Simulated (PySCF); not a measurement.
# pentafluoroethane (C₂HF₅): geometry, NMR shifts, spin-spin couplings and electronic excitations

Wanted: the NMR shifts, spin-spin couplings and electronic excitations of pentafluoroethane (C₂HF₅) (`FC(F)C(F)(F)F`), by calculation.

The runs use PySCF 2.14.0, with density-fitted response routines of our own; the level of theory stands in each step. All values are computed, except where a source is named. Atoms count from 0, in the outputs and in this text.

## Step 1: Starting geometry

8 atoms, charge 0, multiplicity 1; geometry from: GFN2-xTB.

Bonds of the start (Å): F0–C1 1.34, C1–F2 1.34, C1–C3 1.55, C3–F4 1.33, C3–F5 1.33, C3–F6 1.33, C1–H7 1.10.

## Step 2: Geometry optimisation at PBE0-D3(BJ)/def2-SVP

What the job is given:

```
{"job": {"xc": "PBE0", "basis": "def2-SVP", "d3": "d3bj", "grid": 1, "kind": "geom"}, "charge": 0, "multiplicity": 1}
F      1.103790    -1.199916     0.668488
C      0.782421    -0.119275    -0.057405
F      1.422410     0.936340     0.466001
C     -0.748491     0.113000     0.001981
F     -1.194050     0.297657     1.236333
F     -1.077875     1.183827    -0.722777
F     -1.389136    -0.935474    -0.518340
H      1.109988    -0.266747    -1.098846
```

**Question.** This job is followed by: GIAO PBE0/pcSseg-1 NMR shielding, non-relativistic, gas phase; B3LYP/pcJ-1 indirect spin-spin coupling, non-relativistic, gas phase; TDDFT B3LYP/def2-SVPD, vertical, gas phase, core orbitals frozen in the response; GIAO wB97X-D/pcSseg-2 NMR shielding, non-relativistic, gas phase. Predict these results of the whole session: point group; rotational constants (main isotopes); 13C shifts against TMS (PBE0/pcSseg-1); 1H shifts against TMS (PBE0/pcSseg-1); 19F shifts against CFCl3 (PBE0/pcSseg-1, means over atoms taken as alike); largest coupling of the table (B3LYP/pcJ-1); lowest singlet (B3LYP/def2-SVPD); brightest single state of those computed; lowest triplet; vertical ionisation energy (ΔSCF); range of the shift of F0.

The runs gave:

```
                                                                 quantity                          value
                                                              point group                             Cs
                                     rotational constants (main isotopes)           3.71, 2.44, 2.02 GHz
                                   13C shifts against TMS (PBE0/pcSseg-1)               123.5, 111.0 ppm
                                    1H shifts against TMS (PBE0/pcSseg-1)                       5.59 ppm
19F shifts against CFCl3 (PBE0/pcSseg-1, means over atoms taken as alike)              -99.1, -154.2 ppm
                                 measured, and computed on the same scale        F0 δ -141.0, -154.2 ppm
                              largest coupling of the table (B3LYP/pcJ-1)       1J(C,F) C3–F4, -351.7 Hz
                                         lowest singlet (B3LYP/def2-SVPD)    9.61 eV (129 nm), f = 0.036
                                 brightest single state of those computed  state 10, 11.90 eV, f = 0.042
                                                           lowest triplet                        9.25 eV
                                        vertical ionisation energy (ΔSCF)                       13.23 eV
                                                 range of the shift of F0           -154.2 to -145.1 ppm
```

**Reading.** Relaxing lowered the energy by 0.021 eV in 4 steps; the close pair that moved most is C1–C3, from 1.550 to 1.530 Å. No frequency check was run at this level, so the end point may be a saddle. At PBE0/pcSseg-1: The largest span, 183 ppm, is at F0, F2, where the paramagnetic term is -139 ppm. The one measured 19F shift is missed by -13.2 ppm (computed less measured, unscaled). Vibration, temperature and solvent are missing from the calculation, so part of the miss against the measured shifts is not the functional's. In the run at B3LYP/pcJ-1, the largest coupling of the table is C3–F4 (mean over like pairs), -351.7 Hz, of which the Fermi-contact term gives -324.7 Hz. Density functionals describe couplings to fluorine poorly, F–F couplings above all, so those rows are rough. The lowest singlet, at 9.61 eV, is HOMO→LUMO 0.97 and is weak; of the 10 states computed, the strongest absorption comes from state 10 at 11.90 eV (the last computed, so partners may be missing). The lowest triplet lies 0.36 eV below the lowest singlet (triplets in Tamm-Dancoff, singlets in full TDDFT). The dipole moment, 1.54 D, compares with 1.56 D measured (one conformer here). The polarisability is 0 % below the measured 4.62 Å³. Across the 2 runs the shift of F0 (with its like atoms) moves most, between -154.2 (PBE0/pcSseg-1) and -145.1 ppm (wB97X-D/pcSseg-2). Most of that comes from the computed reference, not from the atom's own shielding.

**Sources of the measured values.**

From Wikipedia, Fluorine-19 nuclear magnetic resonance spectroscopy: 19F shift of F0, F2 against CFCl3 (phase not stated) -141 ppm.

NIST CCCBDB Release 22 (SRD 101), experimental dipoles reports, for the gas: dipole moment 1.563 D.

NIST CCCBDB Release 22 (SRD 101), experimental polarizabilities reports, for the gas: polarisability 4.623 Å³.

Wall times with 8 atoms in the input: PBE0/pcSseg-1 NMR shielding, 8.2 s; PBE0-D3(BJ)/def2-SVP geometry optimisation, 16 s; B3LYP/pcJ-1 indirect spin-spin coupling, 27 s; TDDFT B3LYP/def2-SVPD, 29 s; wB97X-D/pcSseg-2 NMR shielding, 32 s. They ran on one thread (processor not recorded). This isn't a like-for-like benchmark.
